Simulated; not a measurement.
# TaN: response to strain, part 2 of 2

TaN is deformed so: equal xx and yy strain of -3 %. What stress and forces result, by LAPW, PAW and all-electron datasets made for the crystal?

DFT PBEsol; a database cell (COD). «Crystal datasets» are all-electron PAW datasets made for this crystal. The steps go on from the part before.

### Step 5. Datasets made for this crystal

Contents of input.yaml:

```yaml
crystal:
  lattice:
    - [5.0401208409, 0.0, 0.0]
    - [-2.5200604204, 4.3648726863, 0.0]
    - [0.0, 0.0, 2.911]
  atoms:
    - { symbol: Ta, position: [0.3333333333, 0.6666666667, 0.5] }
    - { symbol: Ta, position: [0.6666666667, 0.3333333333, 0.5] }
    - { symbol: Ta, position: [0.0, 0.0, 0.0] }
    - { symbol: "N", position: [0.39285, 0.0, 0.0] }
    - { symbol: "N", position: [0.60715, 0.60715, 0.0] }
    - { symbol: "N", position: [0.0, 0.39285, 0.0] }
kpoints:
  mp_grid: { grid: [6, 6, 9] }
scf:
  occupations: { method: fermi_dirac, width: 0.01 }
hamiltonian:
  xc: pbesol
  pseudopotentials: { kind: all_electron, datasets: crystal }
output:
  forces: true
  stress: true
  eigenvalues: true
  efg: { contact_densities: true }
```

Started as:

```console
$ dft run input.yaml --threads 2 --pin off --max-ram 8192MiB --backend cpu --events-out ev --progress --plain --runs-dir out
```

Log:

```text
hamiltonian.pseudopotentials.datasets: crystal makes datasets for this crystal and solves the spheres of its atoms anew in each pass: cutoff 540.0 eV, the density's 2160.0 eV; for an error of 0.50 meV an atom under PBE, 3.0 meV for the cell; an energy difference from a run of another recipe may be off by several times the error for the cell, under r2SCAN by more, where some 0.1 meV an atom stays at smaller errors; N in spheres of 0.804 Å, 5 of its electrons in bands; Ta in spheres of 1.169 Å, 27 of its electrons in bands
band count auto-derived: 64 (N_el = 96.0; filled up to band 48; 58 by the electrons, moments and atoms)
Ta: output.efg is read without spin–orbit coupling, which moves field gradients at and beside such atoms by some per cent and up to a factor of two; PAW files take it under magnetization.noncollinear and magnetization.spin_orbit
Engine: dft
Pseudopotentials: kind: all_electron
Pseudopotential: Ta, paw, valence charge 27, recommended cutoff 540 eV (normal), Koelling and Harmon's equation, gaussian nucleus
Pseudopotential: N, paw, valence charge 5, recommended cutoff 540 eV (normal), Koelling and Harmon's equation, gaussian nucleus
Functional definition: PBEsol
  exchange = pbesol_x
  correlation = pbesol_c
Crystal: 6 atoms, lattice volume = 64.041 Å³
Basis set: ecut = 540 eV, 1823 PW (Γ), exchange–correlation on 80×80×48 points (8 copies of the dense FFT grid, shifted against one another)
Bands: 64, of which v1, the nominal top of the filled ones, is band 48 counted from 1 (47 counted from 0)
Symmetry: 12 space group operations
Space group: P-62m (ITA 189), of the structure as read, at distance tolerance 4.0e-5 Å
k-points: 35 of 324 (time reversal used)
Non-local potential: Ta, projectors of the file, l = 0: 2, l = 1: 2, l = 2: 1, l = 3: 2
Non-local potential: N, projectors of the file, l = 0: 1, l = 1: 1
PAW form: soft (Blöchl's): semilocal exchange-correlation on the pseudo side does not see the compensation charge
PAW one-centre angular grid: Ta, 590 points (default); XC on its mesh's 1769 points in the sphere
PAW one-centre angular grid: N, 110 points (default); XC on its mesh's 1883 points in the sphere
Initial density: superposition of atomic densities (neutral atoms: chi_scale 0, normalization atom)
Initial wavefunctions: pseudopotential atomic-orbital guess
Functional: x = pbesol(κ = 0.804, μ = 0.12345679012345678), c = pbesol(β = 0.046)
iter 1 solved again at ethr=3.45e-2 eV; its pass at ethr=1.00e-1 eV (dr2=3.31e1 eV) is discarded
SCF iter   1: F=—  HF=-1277800.513337 eV  |F-HF|=—  |Δ(HF+E_count)|=         —  Δρ=2.11e-1  dr2=3.25e1  ethr=3.45e-2  ⟨swp⟩=2.0  Hψ=10616  notcnv=0
preconditioner: auto → Resta (q_TF=auto, 2.919 Å⁻¹)  ε∞=4.5  [insulator: Δε(μ)=0.117 eV  Ē_g=23.584 eV  σ=0.010 eV  W_gap=0.92  n_scr=32 (ndim 8)  ℏωp=44.0 eV  f_vac=0.000  D(μ)=0.57/eV (n_scr^D=0)  ε∞_Penn≈4.5]
iter 2 solved again at ethr=1.38e-3 eV; its pass at ethr=3.38e-2 eV (dr2=1.32e0 eV) is discarded
SCF iter   2: F=—  HF=-1277792.232798 eV  |F-HF|=—  |Δ(HF+E_count)|=    8.28e0  Δρ=5.46e-2  dr2=1.32e0  ethr=1.38e-3  ⟨swp⟩=2.1  Hψ=9804  notcnv=0  defer=1
SCF iter   3: F=—  HF=-1277791.817433 eV  |F-HF|=—  |Δ(HF+E_count)|=   4.15e-1  Δρ=3.06e-2  dr2=2.95e-1  ethr=1.38e-3  ⟨swp⟩=3.1  Hψ=4818  notcnv=0  defer=1
SCF iter   4: F=—  HF=-1277791.764161 eV  |F-HF|=—  |Δ(HF+E_count)|=   5.33e-2  Δρ=1.16e-2  dr2=3.19e-2  ethr=3.07e-4  ⟨swp⟩=3.1  Hψ=5561  notcnv=0  defer=1
SCF iter   5: F=—  HF=-1277791.758079 eV  |F-HF|=—  |Δ(HF+E_count)|=   6.08e-3  Δρ=2.56e-3  dr2=1.97e-3  ethr=3.32e-5  ⟨swp⟩=3.0  Hψ=5290  notcnv=0  defer=1
SCF iter   6: F=—  HF=-1277791.759829 eV  |F-HF|=—  |Δ(HF+E_count)|=   1.75e-3  Δρ=5.47e-4  dr2=1.46e-4  ethr=2.05e-6  ⟨swp⟩=3.1  Hψ=4600  notcnv=0  defer=1
SCF iter   7: F=—  HF=-1277791.759826 eV  |F-HF|=—  |Δ(HF+E_count)|=   3.15e-6  Δρ=1.35e-4  dr2=8.16e-6  ethr=1.52e-7  ⟨swp⟩=2.2  Hψ=4640  notcnv=0
SCF iter   8: F=—  HF=-1277791.759824 eV  |F-HF|=—  |Δ(HF+E_count)|=   2.60e-6  Δρ=5.02e-5  dr2=1.65e-6  ethr=8.50e-9  ⟨swp⟩=3.0  Hψ=4014  notcnv=0
SCF iter   9: F=—  HF=-1277791.759824 eV  |F-HF|=—  |Δ(HF+E_count)|=   1.22e-7  Δρ=1.06e-5  dr2=8.57e-8  ethr=1.72e-9  ⟨swp⟩=3.0  Hψ=4079  notcnv=0
SCF iter  10: F=—  HF=-1277791.759824 eV  |F-HF|=—  |Δ(HF+E_count)|=  6.98e-10  Δρ=5.32e-6  dr2=3.33e-8  ethr=8.93e-11  ⟨swp⟩=3.0  Hψ=4646  notcnv=0
SCF iter  11: F=-1277791.759824 eV  HF=-1277791.759824 eV  |F-HF|=1.40e-9  |Δ(HF+E_count)|=   1.91e-8  Δρ=2.02e-6  dr2=2.53e-9  ethr=3.47e-11  ⟨swp⟩=3.0  Hψ=4847  notcnv=0
SCF 1 converged in 11 iterations: F = -1277791.759823 eV  dr2 = 2.53e-9
  Residual-converged pass: ⟨swp⟩=2.0  Hψ=2991  notcnv=0  max |occ|·‖R‖ = 5.4e-6 eV (tolerance 6.7e-6 eV)  dr2=2.54e-9  dr2_onsite=1.29e-9  max |Δocc| = 1.2e-11
SCF converged after 11 iterations
Free energy (F): -1277791.759823 eV
Harris-Foulkes:  -1277791.759823 eV  (|F-HF|=1.40e-9)
Internal energy: -1277791.759738 eV  (E = F + TS)
E sigma→0 (E₀):  -1277791.759780 eV
Entropy (-TS):   -0.000086 eV (-0.014 meV/atom)
Past the cutoff: the bands carry plane waves up to 1.75 times it, of which those up to 1.5 times it add -0.000217 eV an atom, each by itself; the spheres take 0.000128 eV an atom off the energy for waves past 1.75 times it
By the cutoff:   a pressure is off by up to 0.006 GPa (1.2 times the spheres' own share and the shells' term, over an atom's volume, and 0.004 GPa: a bound that held against runs at twice the plane waves)
Past the cutoffs: a stress includes 0.0017 GPa for waves and charges beyond them, in addition to the slope of what the spheres take
In the spheres:  the bands' charges fall short by 3.7e-6 e at most (sound up to 1e-3)
Fermi energy:    26.129685 eV
--- Per-component energies (eV) ---
  The terms above E_closure are by the made datasets' own strengths, without shells solved beside the bands.
--- Forces (eV/Å), atoms counted from 1 ---
  atom   1  Ta     0.00000000    -0.00000000     0.00000000
  atom   2  Ta     0.00000000    -0.00000000     0.00000000
  atom   3  Ta     0.00000000     0.00000000     0.00000000
  atom   4  N      0.52311873    -0.00000000     0.00000000
  atom   5  N     -0.26155937    -0.45303411     0.00000000
  atom   6  N     -0.26155937     0.45303411     0.00000000
  max |Σ_I F_I| component: 4.44e-16 eV/Å
--- Stress (GPa, compression-positive) ---
       23.357522      -0.000000       0.000000
       -0.000000      23.357522       0.000000
        0.000000       0.000000       6.994901
  P = ⅓ Tr σ = 17.9033 GPa (179.033 kbar)
--- PAW observables at the nuclei: V_zz in 10²¹ V/m², potentials from the cell's mean, atoms counted from 1 ---
  atom   1  Ta V_zz =   -17.892506   η = 0.0000   by run symmetry: allowed
            electrostatic potential = -14498.331694 V   contact ρ = 8140161.518785 e/Å³
  atom   2  Ta V_zz =   -17.892506   η = 0.0000   by run symmetry: allowed
            electrostatic potential = -14498.331694 V   contact ρ = 8140161.518785 e/Å³
  atom   3  Ta V_zz =   +19.313395   η = 0.0000   by run symmetry: allowed
            electrostatic potential = -14498.905427 V   contact ρ = 8140221.907328 e/Å³
  atom   4  N  V_zz =    -1.575139   η = 0.6389   by run symmetry: allowed
            electrostatic potential = -529.158992 V   contact ρ = 1404.026084 e/Å³
  atom   5  N  V_zz =    -1.575139   η = 0.6389   by run symmetry: allowed
            electrostatic potential = -529.158992 V   contact ρ = 1404.026084 e/Å³
  atom   6  N  V_zz =    -1.575139   η = 0.6389   by run symmetry: allowed
            electrostatic potential = -529.158992 V   contact ρ = 1404.026084 e/Å³
--- Band table (eV; the first three rows and the last of 35) ---
  k-point 0: bands = ["-43.0034", "-42.9355", "-42.3870", "-9.9655", "-9.9655", "-9.5452", "-9.5452", "-9.3808", "-9.2241", "-9.0799", "-9.0799", "-8.4785", "5.2352", "5.2381", "5.2381", "5.2630", "5.2649", "5.2649", "5.2695", "5.2695", "5.2797", "5.2797", "5.3066", "5.3087", "5.3123", "5.3309", "5.7735", "5.8350", "5.8538", "5.8538", "5.8542", "5.8542", "5.9126", "7.4730", "10.5723", "10.5723", "16.3949", "19.4336", "19.4489", "19.4489", "19.8732", "19.8732", "21.0275", "21.0275", "21.6641", "22.5864", "24.4591", "25.2762", "25.2762", "26.4792", "26.4792", "28.1181", "28.1181", "28.6511", "29.3744", "29.5710", "29.5710", "31.8452"]
  k-point 1: bands = ["-42.9978", "-42.9303", "-42.3824", "-9.9461", "-9.9461", "-9.5226", "-9.5226", "-9.4949", "-9.3236", "-9.0828", "-9.0828", "-8.5621", "5.2393", "5.2393", "5.2399", "5.2635", "5.2639", "5.2639", "5.2750", "5.2750", "5.2780", "5.2780", "5.3004", "5.3089", "5.3124", "5.3247", "5.7781", "5.8353", "5.8529", "5.8529", "5.8571", "5.8571", "5.9065", "7.7190", "10.4796", "10.4796", "16.8202", "19.0921", "19.0921", "19.6055", "19.9750", "19.9750", "20.9479", "20.9479", "21.0198", "23.1012", "24.6290", "24.6290", "24.9989", "27.3227", "27.3227", "28.1741", "28.1741", "28.8337", "29.5796", "29.6213", "29.6213", "31.7423"]
  k-point 2: bands = ["-42.9837", "-42.9169", "-42.3708", "-9.8966", "-9.8966", "-9.7745", "-9.5690", "-9.4607", "-9.4607", "-9.0943", "-9.0943", "-8.7688", "5.2366", "5.2366", "5.2486", "5.2650", "5.2685", "5.2685", "5.2751", "5.2751", "5.2850", "5.2871", "5.2871", "5.3091", "5.3103", "5.3127", "5.7862", "5.8361", "5.8506", "5.8506", "5.8646", "5.8646", "5.8921", "8.3768", "10.2390", "10.2390", "17.9578", "18.5497", "18.5497", "19.1348", "19.8251", "19.8251", "20.7455", "20.8128", "20.8128", "24.1032", "24.1032", "24.3698", "26.2899", "27.8128", "27.8128", "28.3631", "28.3631", "29.3547", "30.1313", "30.2044", "30.2044", "31.4640"]
  k-point 34: bands = ["-42.9245", "-42.9245", "-42.3490", "-10.1680", "-10.1680", "-9.8962", "-9.5517", "-9.5517", "-9.2225", "-9.1382", "-9.1382", "-9.1023", "5.2081", "5.2367", "5.2367", "5.2746", "5.2801", "5.2801", "5.2831", "5.2831", "5.2873", "5.2873", "5.2933", "5.3074", "5.3074", "5.3118", "5.7898", "5.8370", "5.8458", "5.8458", "5.8685", "5.8778", "5.8778", "9.3881", "10.1627", "10.1627", "17.6845", "17.6845", "18.5583", "18.5583", "18.6158", "19.4256", "19.5387", "22.0161", "22.0161", "23.5682", "23.5682", "24.2987", "28.6130", "28.6130", "29.0956", "29.3121", "29.3121", "30.2025", "30.3409", "30.3409", "31.8302", "32.8759"]
```

Run time: 33 s. Hardware: 2 threads of Intel Xeon 6975P-C (Granite Rapids), shared host; peak memory 1.4 GiB.

Read from it: pressure 17.90 GPa; no gap; largest force 0.523 eV/Å; Vzz Ta1 -17.89 (η = 0.00), Ta3 19.31 (η = 0.00), N4 -1.58 (η = 0.64) (10²¹ V/m²).

### Step 6. Stress and forces compared

Stress (GPa, compression positive):

```csv
method,xx,yy,zz,yz,xz,xy
LAPW,23.36,23.36,7.00,0.00,0.00,0.00
PAW,23.64,23.64,7.18,0.00,0.00,0.00
crystal datasets,23.36,23.36,6.99,0.00,0.00,0.00
```

Forces (eV/Å):

```csv
atom,LAPW x,LAPW y,LAPW z,PAW x,PAW y,PAW z,crystal datasets x,crystal datasets y,crystal datasets z
Ta1,0.000,0.000,0.000,0.000,0.000,0.000,0.000,0.000,0.000
Ta2,0.000,0.000,0.000,0.000,0.000,0.000,0.000,0.000,0.000
Ta3,0.000,0.000,0.000,0.000,0.000,0.000,0.000,0.000,0.000
N4,0.523,0.000,0.000,0.546,0.000,0.000,0.523,0.000,0.000
N5,-0.262,-0.453,0.000,-0.273,-0.473,0.000,-0.262,-0.453,0.000
N6,-0.262,0.453,0.000,-0.273,0.473,0.000,-0.262,0.453,0.000
```

```
          method  pressure (GPa)  largest force (eV/Å)  Vzz Ta1 (10²¹ V/m²)  Vzz Ta3 (10²¹ V/m²)  Vzz N4 (10²¹ V/m²)  SCF cycles, all passes
            LAPW           17.91                 0.523                    –                    –                   –                      11
             PAW           18.15                 0.546               -19.87                22.96               -1.62                       6
crystal datasets           17.90                 0.523               -17.89                19.31               -1.58                      11
```

### Step 7. Results

This closing draws on all 2 parts.

```
                                 quantity                                              value
                                 pressure  LAPW 17.91, PAW 18.15, crystal datasets 17.90 GPa
largest shear or deviatoric stress (LAPW)                                          10.91 GPa
```

**Reading.** The largest part of the stress beyond the pressure is 10.91 GPa in size, in the zz component; the atoms are carried along and not relaxed. No run of the undeformed cell stands beside it, so the pressure holds what the given cell had before the change. PAW: stress within 0.28 GPa of LAPW, forces within 23 meV/Å. Crystal datasets: stress within 0.01 GPa of LAPW, forces within 1 meV/Å. Spin-orbit coupling is left out, though the cell holds Ta; in elements this heavy it can shift bands and gaps by tenths of an eV.
